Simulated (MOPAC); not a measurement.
# PM6-D3 run of C7H6N2 (1H-indazole)

What is the adiabatic ionisation energy of C7H6N2 (1H-indazole) at PM6-D3? 

The calculation is run with MOPAC 23.2.5.

9 further runs of the same task are left out: 1 that didn't finish, 8 set aside as unsound or not needed.

**Experimental background.**

From CRC Handbook of Chemistry and Physics, for the gas at 298.15 K: heat of formation 58.1 kcal/mol.

How close the calculation comes is told below.

## Step 1: Starting point

C7H6N2: 15 atoms, total charge 0, spin state singlet. SMILES: `c1ccc2[nH]ncc2c1`. All atoms were displaced at random from a relaxed shape. The run starts from this shape.

Bond lengths: C1–C2 1.415 Å, C2–C3 1.371 Å, C3–C4 1.395 Å, C4–N5 1.370 Å, N5–N6 1.344 Å, N6–C7 1.305 Å, C4–C8 1.426 Å, C7–C8 1.410 Å, C1–C9 1.367 Å, C8–C9 1.401 Å, C1–H10 1.097 Å, C2–H11 1.078 Å, C3–H12 1.077 Å, N5–H13 1.011 Å, C7–H14 1.058 Å, C9–H15 1.080 Å. Some angles: C1–C2–C3 121.1°, C2–C1–C9 122.2°, C2–C3–C4 116.3°, C3–C4–N5 131.4°, C3–C4–C8 123.7°, N5–C4–C8 104.9°, C4–N5–N6 111.1°, N5–N6–C7 108.6°, N6–C7–C8 110.0°, C4–C8–C7 105.3°.

## Step 2: A structure relaxation at PM6-D3

File job.mop:

```
PM6-D3 PRECISE DISP CHARGE=0 BONDS CYCLES=300 GNORM=0.02 EF AUX(PRECISION=6) THREADS=1
PM6-D3 optimise

C      0.243463 +1    -1.105822 +1    -1.606920 +1
C      1.182267 +1    -1.464900 +1    -0.610519 +1
C      1.248342 +1    -0.784497 +1     0.577959 +1
C      0.278674 +1     0.197414 +1     0.783513 +1
N      0.043732 +1     1.029447 +1     1.846103 +1
N     -1.017366 +1     1.822094 +1     1.615062 +1
C     -1.479877 +1     1.561167 +1     0.422770 +1
C     -0.704963 +1     0.552333 +1    -0.185486 +1
C     -0.708617 +1    -0.147176 +1    -1.399748 +1
H      0.265416 +1    -1.653091 +1    -2.557045 +1
H      1.907485 +1    -2.222171 +1    -0.861214 +1
H      1.973876 +1    -1.017322 +1     1.338386 +1
H      0.513154 +1     1.066808 +1     2.741151 +1
H     -2.298433 +1     2.103963 +1     0.030043 +1
H     -1.444692 +1     0.088611 +1    -2.154173 +1
```

Launch:

```
$ mopac job.mop
```

job.out:

```text
MOPAC v23.2.5
PM6-D3 CALCULATION RESULTS
[...]
 *  GNORM      - EXIT WHEN GRADIENT NORM DROPS BELOW 0.020
[...]
           Empirical Formula: C7 H6 N2  =    15 atoms
      MOLECULAR POINT GROUP   :   Cs
[...]
 CYCLE:     1 TIME:   0.016 TIME LEFT:  2.00D  GRAD.:   130.215 HEAT:  63.11718
[...]
 CYCLE:    46 TIME:   0.000 TIME LEFT:  2.00D  GRAD.:     0.017 HEAT:  57.40093
[...]
     SCF FIELD WAS ACHIEVED
[...]
                              SUM =         57.40093 KCAL/MOL = FINAL HEAT OF FORMATION
          TOTAL ENERGY            =      -1296.39848 EV
          ELECTRONIC ENERGY       =      -6112.85415 EV
          CORE-CORE REPULSION     =       4816.45567 EV
          COSMO AREA              =        149.02 SQUARE ANGSTROMS
          COSMO VOLUME            =        143.03 CUBIC ANGSTROMS
          GRADIENT NORM           =          0.01662          =       0.00429 PER ATOM
          IONIZATION POTENTIAL    =          8.972242 EV
          HOMO LUMO ENERGIES (EV) =         -8.972 -0.318
          NO. OF FILLED LEVELS    =         22
          MOLECULAR WEIGHT        =        118.1378         POINT GROUP:  Cs
[...]
                             CARTESIAN COORDINATES
   1    C        0.236416487    -1.132816622    -1.630175509
   2    C        1.209072596    -1.454931220    -0.641571270
   3    C        1.253144669    -0.806097939     0.577370729
   4    C        0.285242730     0.195888730     0.799868795
   5    N        0.036149825     1.039536791     1.894235820
   6    N       -1.027464563     1.863788671     1.648484119
   7    C       -1.490829280     1.584881827     0.411601355
   8    C       -0.701916761     0.532371614    -0.186941586
   9    C       -0.713840455    -0.151607260    -1.416685682
  10    H        0.254590745    -1.680767269    -2.570622381
  11    H        1.933876191    -2.238077993    -0.866044990
  12    H        1.991691719    -1.047085182     1.334212567
  13    H        0.529663788     1.087023695     2.770347909
[...]
              NET ATOMIC CHARGES AND DIPOLE CONTRIBUTIONS
  ATOM NO.   TYPE          CHARGE      No. of ELECS.   s-Pop       p-Pop
    1          C          -0.212524        4.2125     1.10463     3.10789
    2          C          -0.069395        4.0694     1.10508     2.96432
    3          C          -0.227248        4.2272     1.09774     3.12951
    4          C           0.071918        3.9281     1.08941     2.83867
    5          N          -0.164472        5.1645     1.43447     3.73000
    6          N          -0.169443        5.1694     1.74639     3.42306
    7          C          -0.117958        4.1180     1.11646     3.00150
    8          C          -0.126582        4.1266     1.08989     3.03669
    9          C          -0.062603        4.0626     1.10084     2.96177
   10          H           0.153557        0.8464     0.84644
   11          H           0.143187        0.8568     0.85681
   12          H           0.160128        0.8399     0.83987
[...]
 DIPOLE           X         Y         Z       TOTAL
 POINT-CHG.     1.025    -1.071    -0.252     1.503
 HYBRID         0.402    -0.380    -0.029     0.554
 SUM            1.427    -1.451    -0.280     2.054
[...]
 * JOB ENDED NORMALLY *
[...]
```

Run time: 0.38 s. Hardware: 1 thread of Arm Neoverse N1, shared host.

Steps, from the record of the run:

```
step  energy from the first frame kept (eV)  largest force (eV/Å)
   0                                 0.0000                3.4468
   2                                -0.1698                2.2602
   4                                -0.2390                0.3488
   6                                -0.2413                0.4119
   8                                -0.2435                0.2922
  10                                -0.2461                0.1100
  12                                -0.2467                0.0769
  14                                -0.2472                0.0519
  16                                -0.2471                0.1621
  18                                -0.2476                0.0634
  20                                -0.2477                0.0191
  22                                -0.2478                0.0085
  24                                -0.2478                0.0160
  26                                -0.2478                0.0124
  28                                -0.2479                0.0035
  30                                -0.2479                0.0020
  32                                -0.2479                0.0016
  34                                -0.2479                0.0013
  36                                -0.2479                0.0010
  38                                -0.2479                0.0006
  40                                -0.2479                0.0006
  42                                -0.2479                0.0004
  44                                -0.2479                0.0004
  45                                -0.2479                0.0003
```

After the run. Bond lengths: C1–C2 1.424 Å, C2–C3 1.382 Å, C3–C4 1.411 Å, C4–N5 1.404 Å, N5–N6 1.368 Å, N6–C7 1.350 Å, C4–C8 1.436 Å, C7–C8 1.445 Å, C1–C9 1.383 Å, C8–C9 1.407 Å, C1–H10 1.089 Å, C2–H11 1.090 Å, C3–H12 1.085 Å, N5–H13 1.007 Å, C7–H14 1.078 Å, C9–H15 1.088 Å. Some angles: C1–C2–C3 121.9°, C2–C1–C9 121.5°, C2–C3–C4 116.8°, C3–C4–N5 132.2°, C3–C4–C8 122.0°, N5–C4–C8 105.8°, C4–N5–N6 111.1°, N5–N6–C7 107.9°, N6–C7–C8 110.0°, C4–C8–C7 105.2°.

## Step 3: The doublet cation: a structure relaxation at PM6-D3

File calc.mop:

```
PM6-D3 UHF DISP CYCLES=300 CHARGE=1 GNORM=0.05 DOUBLET AUX(PRECISION=6) T=10M THREADS=1
optimise of C7H6N2

C 0.236416 1 -1.132817 1 -1.630176 1
C 1.209073 1 -1.454931 1 -0.641571 1
C 1.253145 1 -0.806098 1 0.577371 1
C 0.285243 1 0.195889 1 0.799869 1
N 0.036150 1 1.039537 1 1.894236 1
N -1.027465 1 1.863789 1 1.648484 1
C -1.490829 1 1.584882 1 0.411601 1
C -0.701917 1 0.532372 1 -0.186942 1
C -0.713840 1 -0.151607 1 -1.416686 1
H 0.254591 1 -1.680767 1 -2.570622 1
H 1.933876 1 -2.238078 1 -0.866045 1
H 1.991692 1 -1.047085 1 1.334213 1
H 0.529664 1 1.087024 1 2.770348 1
H -2.330388 1 2.095662 1 -0.030488 1
H -1.458858 1 0.097946 1 -2.169188 1
```

Launch:

```
$ mopac calc.mop
```

calc.out, cut to the lines that bear on the results:

```text
MOPAC v23.2.5
PM6-D3 CALCULATION RESULTS
[...]
 *  GNORM      - EXIT WHEN GRADIENT NORM DROPS BELOW 0.050
[...]
           Empirical Formula: C7 H6 N2  =    15 atoms
      MOLECULAR POINT GROUP   :   Cs
[...]
 CYCLE:     1 TIME:   0.023 TIME LEFT: 10.00M  GRAD.:   110.792 HEAT:  252.5350
[...]
 CYCLE:    31 TIME:   0.008 TIME LEFT:  9.99M  GRAD.:     0.033 HEAT:  249.0402
[...]
     SCF FIELD WAS ACHIEVED
[...]
                              SUM =        249.04023 KCAL/MOL = FINAL HEAT OF FORMATION
          TOTAL ENERGY            =      -1288.08816 EV
          ELECTRONIC ENERGY       =      -6084.87916 EV
          CORE-CORE REPULSION     =       4796.79100 EV
          COSMO AREA              =        149.20 SQUARE ANGSTROMS
          COSMO VOLUME            =        143.62 CUBIC ANGSTROMS
          GRADIENT NORM           =          0.03270          =       0.00844 PER ATOM
          IONIZATION POTENTIAL    =         14.787513 EV
          ALPHA SOMO LUMO (EV)    =        -14.788 -5.683
          BETA  SOMO LUMO (EV)    =        -15.176 -7.657
          NO. OF ALPHA ELECTRONS  =         22
          NO. OF BETA  ELECTRONS  =         21
          MOLECULAR WEIGHT        =        118.1378         POINT GROUP:  Cs
[...]
                             CARTESIAN COORDINATES
[...]
              NET ATOMIC CHARGES AND DIPOLE CONTRIBUTIONS
  ATOM NO.   TYPE          CHARGE      No. of ELECS.   s-Pop       p-Pop
    1          C          -0.057926        4.0579     1.13304     2.92489
    2          C          -0.137178        4.1372     1.11709     3.02009
    3          C          -0.010979        4.0110     1.12390     2.88708
    4          C          -0.037507        4.0375     1.10106     2.93644
    5          N           0.103988        4.8960     1.43324     3.46277
    6          N          -0.155986        5.1560     1.75988     3.39611
    7          C           0.087673        3.9123     1.15288     2.75944
    8          C          -0.163556        4.1636     1.09937     3.06419
    9          C           0.041960        3.9580     1.12681     2.83123
   10          H           0.195838        0.8042     0.80416
   11          H           0.203362        0.7966     0.79664
   12          H           0.191566        0.8084     0.80843
[...]
                    (S**2)  =    0.950871
[...]
 * JOB ENDED NORMALLY *
[...]
```

Run time: 0.36 s. Hardware: 1 thread of Arm Neoverse N1, shared host.

The path in brief:

```
step  energy from the first frame kept (eV)  largest force (eV/Å)
   0                                 0.0000                2.7968
   2                                -0.1243                0.9490
   4                                -0.1456                0.2578
   6                                -0.1480                0.2730
   8                                -0.1506                0.0875
  10                                -0.1510                0.1089
  12                                -0.1514                0.0610
  14                                -0.1514                0.0791
  16                                -0.1514                0.0512
  18                                -0.1515                0.0339
  20                                -0.1515                0.0100
  22                                -0.1515                0.0023
  24                                -0.1515                0.0012
  26                                -0.1515                0.0014
  28                                -0.1515                0.0014
  30                                -0.1515                0.0006
```

After the run. Bond lengths: C1–C2 1.393 Å, C2–C3 1.409 Å, C3–C4 1.414 Å, C4–N5 1.384 Å, N5–N6 1.380 Å, N6–C7 1.344 Å, C4–C8 1.464 Å, C7–C8 1.476 Å, C1–C9 1.441 Å, C8–C9 1.366 Å, C1–H10 1.099 Å, C2–H11 1.101 Å, C3–H12 1.094 Å, N5–H13 1.025 Å, C7–H14 1.093 Å, C9–H15 1.098 Å. Some angles: C1–C2–C3 121.8°, C2–C1–C9 121.7°, C2–C3–C4 116.9°, C3–C4–N5 133.0°, C3–C4–C8 121.2°, N5–C4–C8 105.8°, C4–N5–N6 112.0°, N5–N6–C7 108.3°, N6–C7–C8 109.5°, C4–C8–C7 104.3°.

## Step 4: Outcome

At PM6-D3:

| quantity | value |
| --- | --- |
| run 1, PM6-D3: total energy at the end | -47.64177 Eh |
| run 1, PM6-D3: dipole moment | 2.05 D |
| run 1, PM6-D3: HOMO energy | -8.97 eV |
| run 1, PM6-D3: LUMO energy | -0.32 eV |
| run 1, PM6-D3: HOMO–LUMO gap | 8.65 eV |
| run 1, PM6-D3: dispersion energy | -11.22 kJ/mol |
| run 1, PM6-D3: heat of formation | 57.4 kcal/mol |
| doublet cation: total energy at the end | -47.33637 Eh |
| doublet cation: HOMO energy (over α and β) | -14.79 eV |
| doublet cation: LUMO energy (over α and β) | -7.66 eV |
| doublet cation: dispersion energy | -11.22 kJ/mol |
| doublet cation: heat of formation | 249.0 kcal/mol |
| doublet cation: ⟨S²⟩ | 0.951 |
| adiabatic ionisation energy (to the doublet cation, no zero-point term) | 8.310 eV |

The adiabatic ionisation energy (to the doublet cation, no zero-point term) is 8.31 eV (802 kJ/mol). The optimisation (run 1, PM6-D3) took 45 steps and changed the energy by -0.248 eV. The measured heat of formation at 298 K is 58.1 kcal/mol (CRC Handbook of Chemistry and Physics); the method is off by -0.7 kcal/mol. ⟨S²⟩ (doublet cation) is 0.95 where a pure doublet has 0.75: the reference is spin-contaminated. The optimisation (doublet cation) took 30 steps and changed the energy by -0.152 eV.
